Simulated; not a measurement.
**Ionisation energy and size from Ni to Kr**

How do ionisation energy and radius run along this set of elements? Each needs two runs, the species and its ion; the difference of their energies is the Δ-SCF value.

Program: a radial shooting solver on a logarithmic mesh, Libxc functionals. Level of theory: scalar-relativistic Kohn-Sham, BLYP, spin-polarised, spherical densities, point nucleus; open shells are filled with parallel spins first. These are calculated values, not measurements, unless marked.

**Measured values to compare with.**

From NIST Atomic Spectra Database: ionisation energy of Ni 7.63988 eV; ionisation energy of Cu 7.72638 eV; ionisation energy of Zn 9.3942 eV; ionisation energy of Ga 5.9993 eV; ionisation energy of Ge 7.89944 eV; ionisation energy of As 9.78855 eV; ionisation energy of Se 9.75237 eV; ionisation energy of Br 11.8138 eV.

The results are compared with them further down.

## 1. Starting point

| Item | Value |
| --- | --- |
| species | Ni, Cu, Zn, Ga, Ge, As, Se, Br, Kr |
| runs | 18, each species and its next ion |

In the logs a row gives level, spin channel, occupation and eigenvalue; Etot, Ekin, Encl (electron-nucleus), Eh (Hartree) and Exc are energies, all in hartree; err is the last residual, it the number of iterations.

## 2. Ni, [Ar] 3d8 4s2

The run's settings:

```text
Z 28
configuration [Ar] 3d8 4s2
relativity scalar-relativistic
functional b88,lyp
spin polarised
nucleus point
c 137.035999084
```

The log of the run:

```text
1s      1   1.0000        -301.87952746
2s      1   1.0000         -36.10060749
2p      1   3.0000         -31.06413664
3s      1   1.0000          -4.10803437
3p      1   3.0000          -2.65243707
3d      1   5.0000          -0.35466372
4s      1   1.0000          -0.21112732
1s      2   1.0000        -301.87943249
2s      2   1.0000         -36.06013185
2p      2   3.0000         -31.03346380
3s      2   1.0000          -4.02432058
3p      2   3.0000          -2.57101062
3d      2   3.0000          -0.28350035
4s      2   1.0000          -0.19996468
Etot -1520.9228431510437
Ekin 1542.1333542891607
Encl -3650.042375751178
Eh 650.6070382588637
Exc -63.62085994789
err 1.777308312704455e-09
it 15
```

Highest occupied level: 4s down at -5.441 eV.

From the orbitals of this run (lengths in bohr):

```
  level  occupation  energy (eV)     <r>  outermost maximum (interpolated)  90 % within  nodes
  3s up           1      -111.79  0.7394                             0.639         1.11      2
3s down           1      -109.51  0.7410                             0.639         1.11      2
  3p up           3      -72.176  0.7773                             0.646         1.20      1
3p down           3      -69.961  0.7802                             0.647         1.21      1
  3d up           5       -9.651  0.9961                             0.626         1.75      0
3d down           3       -7.714   1.036                             0.631         1.85      0
  4s up           1       -5.745   2.776                              2.20         4.29      3
4s down           1       -5.441   2.843                              2.25         4.40      3
```

Radial density 4πr²ρ:

```
r (bohr)  4πr²ρ (e/bohr)
 0.00236           1.037
 0.00354           2.157
 0.00537           4.396
 0.00808           8.397
  0.0121           14.87
  0.0183           23.52
  0.0275           31.55
  0.0413           33.80
  0.0626           28.93
  0.0942           27.63
   0.142           36.28
   0.213           35.13
   0.320           19.18
   0.485           17.92
   0.730           19.17
    1.10           9.065
    1.65           2.879
    2.48           1.223
    3.76          0.4034
    5.66         0.05557
```

## 3. Ni⁺, [Ar] 3d9

The run's settings:

```text
Z 28
configuration [Ar] 3d9
relativity scalar-relativistic
functional b88,lyp
spin polarised
nucleus point
c 137.035999084
```

The log of the run:

```text
1s      1   1.0000        -302.01356931
2s      1   1.0000         -36.19392335
2p      1   3.0000         -31.16289901
3s      1   1.0000          -4.21614297
3p      1   3.0000          -2.76674430
3d      1   5.0000          -0.49428971
1s      2   1.0000        -302.01358683
2s      2   1.0000         -36.17496776
2p      2   3.0000         -31.14855335
3s      2   1.0000          -4.17634907
3p      2   3.0000          -2.72799524
3d      2   4.0000          -0.46104305
Etot -1520.6567411839458
Ekin 1541.838219115848
Encl -3645.730477524153
Eh 646.8874243176365
Exc -63.65190709327753
err 2.231341773138957e-10
it 18
```

E(Ni⁺) − E(Ni) = 7.241 eV.

## 4. Cu, [Ar] 3d10 4s1

The run's settings:

```text
Z 29
configuration [Ar] 3d10 4s1
relativity scalar-relativistic
functional b88,lyp
spin polarised
nucleus point
c 137.035999084
```

The log of the run:

```text
1s      1   1.0000        -325.37015142
2s      1   1.0000         -39.05096615
2p      1   3.0000         -33.71289482
3s      1   1.0000          -4.20512263
3p      1   3.0000          -2.64439736
3d      1   5.0000          -0.18430235
4s      1   1.0000          -0.18095651
1s      2   1.0000        -325.36899909
2s      2   1.0000         -39.05164880
2p      2   3.0000         -33.71317687
3s      2   1.0000          -4.20586670
3p      2   3.0000          -2.64464279
3d      2   5.0000          -0.17931258
4s      2   0.0000          -0.15680667
Etot -1655.215248716349
Ekin 1679.9313538055733
Encl -3985.1051767600165
Eh 717.8569492833442
Exc -67.89837504524952
err 1.017259033059123e-09
it 19
```

3d down is the highest filled level (-4.879 eV).

## 5. Cu⁺, [Ar] 3d10

The run's settings:

```text
Z 29
configuration [Ar] 3d10
relativity scalar-relativistic
functional b88,lyp
spin polarised
nucleus point
c 137.035999084
```

The log of the run:

```text
1s      1   1.0000        -325.69310240
2s      1   1.0000         -39.36526979
2p      1   3.0000         -34.02782885
3s      1   1.0000          -4.52800384
3p      1   3.0000          -2.96809017
3d      1   5.0000          -0.50424555
1s      2   1.0000        -325.69310240
2s      2   1.0000         -39.36526979
2p      2   3.0000         -34.02782885
3s      2   1.0000          -4.52800384
3p      2   3.0000          -2.96809017
3d      2   5.0000          -0.50424555
Etot -1654.9049775149551
Ekin 1679.6146082769646
Encl -3975.499198858765
Eh 708.7066123072784
Exc -67.7269992404332
err 3.576746344288249e-09
it 15
```

E(Cu⁺) − E(Cu) = 8.443 eV.

## 6. Zn, [Ar] 3d10 4s2

The run's settings:

```text
Z 30
configuration [Ar] 3d10 4s2
relativity scalar-relativistic
functional b88,lyp
spin polarised
nucleus point
c 137.035999084
```

The log of the run:

```text
1s      1   1.0000        -350.16301967
2s      1   1.0000         -42.57480525
2p      1   3.0000         -36.91314332
3s      1   1.0000          -4.73895222
3p      1   3.0000          -3.05808341
3d      1   5.0000          -0.36944782
4s      1   1.0000          -0.21909770
1s      2   1.0000        -350.16301967
2s      2   1.0000         -42.57480525
2p      2   3.0000         -36.91314332
3s      2   1.0000          -4.73895222
3p      2   3.0000          -3.05808341
3d      2   5.0000          -0.36944782
4s      2   1.0000          -0.21909770
Etot -1796.393402811958
Ekin 1825.09262510995
Encl -4328.328157125372
Eh 778.726734067816
Exc -71.88460486435174
err 1.5286432131460936e-09
it 15
```

4s is the highest filled level (-5.962 eV).

## 7. Zn⁺, [Ar] 3d10 4s1

The run's settings:

```text
Z 30
configuration [Ar] 3d10 4s1
relativity scalar-relativistic
functional b88,lyp
spin polarised
nucleus point
c 137.035999084
```

The log of the run:

```text
1s      1   1.0000        -350.52121220
2s      1   1.0000         -42.92491736
2p      1   3.0000         -37.26402297
3s      1   1.0000          -5.09522699
3p      1   3.0000          -3.41507819
3d      1   5.0000          -0.72651524
4s      1   1.0000          -0.53361956
1s      2   1.0000        -350.51944677
2s      2   1.0000         -42.92477525
2p      2   3.0000         -37.26355621
3s      2   1.0000          -5.09410889
3p      2   3.0000          -3.41333307
3d      2   5.0000          -0.71983539
4s      2   0.0000          -0.50125194
Etot -1796.0365010319024
Ekin 1824.740483092554
Encl -4317.411475072121
Eh 768.3156222196003
Exc -71.68113127193601
err 1.75157896840228e-09
it 17
```

E(Zn⁺) − E(Zn) = 9.712 eV.

## 8. Ga, [Ar] 3d10 4s2 4p1

The run's settings:

```text
Z 31
configuration [Ar] 3d10 4s2 4p1
relativity scalar-relativistic
functional b88,lyp
spin polarised
nucleus point
c 137.035999084
```

The log of the run:

```text
1s      1   1.0000        -376.04246002
2s      1   1.0000         -46.39348464
2p      1   3.0000         -40.39465498
3s      1   1.0000          -5.42907674
3p      1   3.0000          -3.62219780
3d      1   5.0000          -0.69777818
4s      1   1.0000          -0.33423961
4p      1   1.0000          -0.09930249
1s      2   1.0000        -376.04174779
2s      2   1.0000         -46.39340011
2p      2   3.0000         -40.39420079
3s      2   1.0000          -5.42847516
3p      2   3.0000          -3.62143974
3d      2   5.0000          -0.69569154
4s      2   1.0000          -0.31494857
4p      2   0.0000          -0.08091811
Etot -1944.3312952994327
Ekin 1977.4938456499078
Encl -4685.207207555715
Eh 839.2455668714181
Exc -75.86350026504309
err 5.245759905221749e-10
it 17
```

The top filled level is 4p up, -2.702 eV.

## 9. Ga⁺, [Ar] 3d10 4s2

The run's settings:

```text
Z 31
configuration [Ar] 3d10 4s2
relativity scalar-relativistic
functional b88,lyp
spin polarised
nucleus point
c 137.035999084
```

The log of the run:

```text
1s      1   1.0000        -376.35290811
2s      1   1.0000         -46.70127768
2p      1   3.0000         -40.70263346
3s      1   1.0000          -5.73716421
3p      1   3.0000          -3.93031043
3d      1   5.0000          -1.00443168
4s      1   1.0000          -0.60152429
1s      2   1.0000        -376.35290811
2s      2   1.0000         -46.70127768
2p      2   3.0000         -40.70263346
3s      2   1.0000          -5.73716421
3p      2   3.0000          -3.93031043
3d      2   5.0000          -1.00443168
4s      2   1.0000          -0.60152429
Etot -1944.1184009392616
Ekin 1977.285333528612
Encl -4675.620444629327
Eh 829.8922212171012
Exc -75.6755110556478
err 8.472922914636571e-10
it 16
```

Ionisation energy of Ga: 5.793 eV.

## 10. Ge, [Ar] 3d10 4s2 4p2

The run's settings:

```text
Z 32
configuration [Ar] 3d10 4s2 4p2
relativity scalar-relativistic
functional b88,lyp
spin polarised
nucleus point
c 137.035999084
```

The log of the run:

```text
1s      1   1.0000        -402.91171622
2s      1   1.0000         -50.41158824
2p      1   3.0000         -44.06062377
3s      1   1.0000          -6.17209966
3p      1   3.0000          -4.23312522
3d      1   5.0000          -1.06672383
4s      1   1.0000          -0.44229040
4p      1   2.0000          -0.15275191
1s      2   1.0000        -402.90957524
2s      2   1.0000         -50.41079679
2p      2   3.0000         -44.05887558
3s      2   1.0000          -6.16957809
3p      2   3.0000          -4.23021401
3d      2   5.0000          -1.06146990
4s      2   1.0000          -0.39963229
4p      2   0.0000          -0.11234351
Etot -2099.255884074236
Ekin 2137.396806886361
Encl -5059.152342300402
Eh 902.4276333987848
Exc -79.92798205897978
err 2.653214912161158e-09
it 15
```

The top filled level is 4p up, -4.157 eV.

## 11. Ge⁺, [Ar] 3d10 4s2 4p1

The run's settings:

```text
Z 32
configuration [Ar] 3d10 4s2 4p1
relativity scalar-relativistic
functional b88,lyp
spin polarised
nucleus point
c 137.035999084
```

The log of the run:

```text
1s      1   1.0000        -403.25316025
2s      1   1.0000         -50.75022441
2p      1   3.0000         -44.39948009
3s      1   1.0000          -6.50997933
3p      1   3.0000          -4.57095174
3d      1   5.0000          -1.40334504
4s      1   1.0000          -0.74088701
4p      1   1.0000          -0.42355901
1s      2   1.0000        -403.25178409
2s      2   1.0000         -50.74973855
2p      2   3.0000         -44.39837335
3s      2   1.0000          -6.50836311
3p      2   3.0000          -4.56905814
3d      2   5.0000          -1.39983564
4s      2   1.0000          -0.71248481
4p      2   0.0000          -0.39556857
Etot -2098.9717818488843
Ekin 2137.116573075198
Encl -5048.261682479519
Eh 891.8639807370953
Exc -79.69065318165933
err 1.5604818522671417e-09
it 16
```

Ionisation energy of Ge: 7.731 eV.

## 12. As, [Ar] 3d10 4s2 4p3

The run's settings:

```text
Z 33
configuration [Ar] 3d10 4s2 4p3
relativity scalar-relativistic
functional b88,lyp
spin polarised
nucleus point
c 137.035999084
```

The log of the run:

```text
1s      1   1.0000        -430.77808091
2s      1   1.0000         -54.63122802
2p      1   3.0000         -47.91241016
3s      1   1.0000          -6.96846616
3p      1   3.0000          -4.89175618
3d      1   5.0000          -1.47878380
4s      1   1.0000          -0.54965697
4p      1   3.0000          -0.20580999
1s      2   1.0000        -430.77376918
2s      2   1.0000         -54.62915977
2p      2   3.0000         -47.90856228
3s      2   1.0000          -6.96296289
3p      2   3.0000          -4.88556257
3d      2   5.0000          -1.46956024
4s      2   1.0000          -0.48178383
4p      2   0.0000          -0.14230043
Etot -2261.270294569884
Ekin 2304.9451288679406
Encl -5450.433104727876
Eh 968.303460954261
Exc -84.08577966420998
err 1.1456093487918278e-09
it 15
```

The top filled level is 4p up, -5.600 eV.

## 13. As⁺, [Ar] 3d10 4s2 4p2

The run's settings:

```text
Z 33
configuration [Ar] 3d10 4s2 4p2
relativity scalar-relativistic
functional b88,lyp
spin polarised
nucleus point
c 137.035999084
```

The log of the run:

```text
1s      1   1.0000        -431.14950262
2s      1   1.0000         -54.99962398
2p      1   3.0000         -48.28106042
3s      1   1.0000          -7.33527756
3p      1   3.0000          -5.25847314
3d      1   5.0000          -1.84448076
4s      1   1.0000          -0.87731808
4p      1   2.0000          -0.50779603
1s      2   1.0000        -431.14601490
2s      2   1.0000         -54.99798103
2p      2   3.0000         -48.27796962
3s      2   1.0000          -7.33081320
3p      2   3.0000          -5.25340651
3d      2   5.0000          -1.83682645
4s      2   1.0000          -0.82091773
4p      2   0.0000          -0.45292746
Etot -2260.917426571087
Ekin 2304.596291605728
Encl -5438.21109907878
Eh 956.4998628595085
Exc -83.80248195754378
err 1.9646301543946817e-09
it 16
```

Ionisation energy of As: 9.602 eV.

## 14. Se, [Ar] 3d10 4s2 4p4

The run's settings:

```text
Z 34
configuration [Ar] 3d10 4s2 4p4
relativity scalar-relativistic
functional b88,lyp
spin polarised
nucleus point
c 137.035999084
```

The log of the run:

```text
1s      1   1.0000        -459.66147494
2s      1   1.0000         -59.06767024
2p      1   3.0000         -51.96380266
3s      1   1.0000          -7.83009365
3p      1   3.0000          -5.61001271
3d      1   5.0000          -1.94579895
4s      1   1.0000          -0.65157805
4p      1   3.0000          -0.25268152
1s      2   1.0000        -459.65779769
2s      2   1.0000         -59.06572580
2p      2   3.0000         -51.96040324
3s      2   1.0000          -7.82535355
3p      2   3.0000          -5.60471958
3d      2   5.0000          -1.93865575
4s      2   1.0000          -0.60126423
4p      2   1.0000          -0.20592238
Etot -2430.413532557705
Ekin 2480.200093518857
Encl -5858.835089198705
Eh 1036.4783677087612
Exc -88.25690458661829
err 5.484605256828994e-09
it 14
```

Highest occupied level: 4p down at -5.603 eV.

## 15. Se⁺, [Ar] 3d10 4s2 4p3

The run's settings:

```text
Z 34
configuration [Ar] 3d10 4s2 4p3
relativity scalar-relativistic
functional b88,lyp
spin polarised
nucleus point
c 137.035999084
```

The log of the run:

```text
1s      1   1.0000        -460.04624384
2s      1   1.0000         -59.44884613
2p      1   3.0000         -52.34589285
3s      1   1.0000          -8.21101282
3p      1   3.0000          -5.99104203
3d      1   5.0000          -2.32671974
4s      1   1.0000          -1.01336929
4p      1   3.0000          -0.59042990
1s      2   1.0000        -460.03988584
2s      2   1.0000         -59.44547756
2p      2   3.0000         -52.34001151
3s      2   1.0000          -8.20275216
3p      2   3.0000          -5.98179380
3d      2   5.0000          -2.31428424
4s      2   1.0000          -0.92874741
4p      2   0.0000          -0.50917041
Etot -2430.059760434809
Ekin 2479.87109881823
Encl -5845.846072675393
Eh 1023.93199927644
Exc -88.01678585408624
err 5.677966241806707e-10
it 16
```

Ionisation energy of Se: 9.627 eV.

## 16. Br, [Ar] 3d10 4s2 4p5

The run's settings:

```text
Z 35
configuration [Ar] 3d10 4s2 4p5
relativity scalar-relativistic
functional b88,lyp
spin polarised
nucleus point
c 137.035999084
```

The log of the run:

```text
1s      1   1.0000        -489.54568965
2s      1   1.0000         -63.69973731
2p      1   3.0000         -56.19304988
3s      1   1.0000          -8.73628870
3p      1   3.0000          -6.36742196
3d      1   5.0000          -2.44845889
4s      1   1.0000          -0.74831918
4p      1   3.0000          -0.29470733
1s      2   1.0000        -489.54345414
2s      2   1.0000         -63.69849076
2p      2   3.0000         -56.19094444
3s      2   1.0000          -8.73343670
3p      2   3.0000          -6.36424877
3d      2   5.0000          -2.44445779
4s      2   1.0000          -0.72149197
4p      2   2.0000          -0.26980255
Etot -2606.8564867870823
Ekin 2663.3992863853864
Encl -6285.448654145743
Eh 1107.7247249356724
Exc -92.53184396239861
err 4.31841487133703e-09
it 14
```

4p down is the highest filled level (-7.342 eV).

## 17. Br⁺, [Ar] 3d10 4s2 4p4

The run's settings:

```text
Z 35
configuration [Ar] 3d10 4s2 4p4
relativity scalar-relativistic
functional b88,lyp
spin polarised
nucleus point
c 137.035999084
```

The log of the run:

```text
1s      1   1.0000        -489.96054314
2s      1   1.0000         -64.11068178
2p      1   3.0000         -56.60496705
3s      1   1.0000          -9.14610810
3p      1   3.0000          -6.77734567
3d      1   5.0000          -2.85826742
4s      1   1.0000          -1.13762356
4p      1   3.0000          -0.66042603
1s      2   1.0000        -489.95552552
2s      2   1.0000         -64.10788837
2p      2   3.0000         -56.60024397
3s      2   1.0000          -9.13967367
3p      2   3.0000          -6.77016965
3d      2   5.0000          -2.84921792
4s      2   1.0000          -1.07753716
4p      2   1.0000          -0.60278163
Etot -2606.423783008419
Ekin 2662.9873080170364
Encl -6271.025810335722
Eh 1093.852065502187
Exc -92.23734619192055
err 2.224432304888684e-09
it 15
```

E(Br⁺) − E(Br) = 11.774 eV.

## 18. Kr, [Kr]

The run's settings:

```text
Z 36
configuration [Kr]
relativity scalar-relativistic
functional b88,lyp
spin polarised
nucleus point
c 137.035999084
```

The log of the run:

```text
1s      1   1.0000        -520.43749106
2s      1   1.0000         -68.52934403
2p      1   3.0000         -60.60105351
3s      1   1.0000          -9.68799151
3p      1   3.0000          -7.16489805
3d      1   5.0000          -2.98769924
4s      1   1.0000          -0.84288933
4p      1   3.0000          -0.33414676
1s      2   1.0000        -520.43749106
2s      2   1.0000         -68.52934403
2p      2   3.0000         -60.60105351
3s      2   1.0000          -9.68799151
3p      2   3.0000          -7.16489805
3d      2   5.0000          -2.98769924
4s      2   1.0000          -0.84288933
4p      2   3.0000          -0.33414676
Etot -2790.713435849031
Ekin 2854.705876439832
Encl -6730.61111083304
Eh 1182.109060235991
Exc -96.91726169181425
err 1.446303035746628e-09
it 14
```

Highest occupied level: 4p at -9.093 eV.

## 19. Kr⁺, [Ar] 3d10 4s2 4p5

The run's settings:

```text
Z 36
configuration [Ar] 3d10 4s2 4p5
relativity scalar-relativistic
functional b88,lyp
spin polarised
nucleus point
c 137.035999084
```

The log of the run:

```text
1s      1   1.0000        -520.88139825
2s      1   1.0000         -68.96899977
2p      1   3.0000         -61.04174558
3s      1   1.0000         -10.12575289
3p      1   3.0000          -7.60276551
3d      1   5.0000          -3.42546287
4s      1   1.0000          -1.25830483
4p      1   3.0000          -0.72603270
1s      2   1.0000        -520.87849571
2s      2   1.0000         -68.96733465
2p      2   3.0000         -61.03898761
3s      2   1.0000         -10.12210740
3p      2   3.0000          -7.59870744
3d      2   5.0000          -3.42058583
4s      2   1.0000          -1.22724288
4p      2   2.0000          -0.69635266
Etot -2790.2017409690425
Ekin 2854.2113320007884
Encl -6714.731393594397
Eh 1166.8883754095586
Exc -96.57005478499286
err 3.941525643483877e-09
it 15
```

E(Kr⁺) − E(Kr) = 13.924 eV.

## 20. What came out

```
species      configuration  Δ-SCF (eV)      NIST (eV)  −ε(HOMO) (eV)  its level  widest level  its <r> (bohr)
     Ni       [Ar] 3d8 4s2       7.241   7.640 (exp.)          5.441         4s            4s            2.84
     Cu      [Ar] 3d10 4s1       8.443   7.726 (exp.)          4.879         3d            4s            2.89
     Zn      [Ar] 3d10 4s2       9.712   9.394 (exp.)          5.962         4s            4s            2.65
     Ga  [Ar] 3d10 4s2 4p1       5.793   5.999 (exp.)          2.702         4p            4p            3.39
     Ge  [Ar] 3d10 4s2 4p2       7.731   7.899 (exp.)          4.157         4p            4p            2.86
     As  [Ar] 3d10 4s2 4p3       9.602   9.789 (exp.)          5.600         4p            4p            2.52
     Se  [Ar] 3d10 4s2 4p4       9.627   9.752 (exp.)          5.603         4p            4p            2.36
     Br  [Ar] 3d10 4s2 4p5      11.774  11.814 (exp.)          7.342         4p            4p            2.13
     Kr               [Kr]      13.924  14.000 (exp.)          9.093         4p            4p            1.95
```

**Reading.** Reference values: NIST Atomic Spectra Database, measured. By these runs, which need not match the measured order, Kr holds its electron most tightly (13.924 eV) and Ga least (5.793 eV); the widest outer orbital is the 4p of Ga. Against the measured or semi-empirical entries the Δ-SCF values err by -0.2 % on average (signed), at worst +9.3 % (Cu). For Cu the highest level isn't the widest one, so −ε(HOMO) and <r> belong to different orbitals, and Δ-SCF follows the ion's typed configuration. Open shells are spherical and high-spin; term and fine-structure splittings are not resolved.

Run times: 18 timed runs behind this took 0.21 to 0.38 s of wall time each (median 0.24 s), on one thread (processor not recorded).
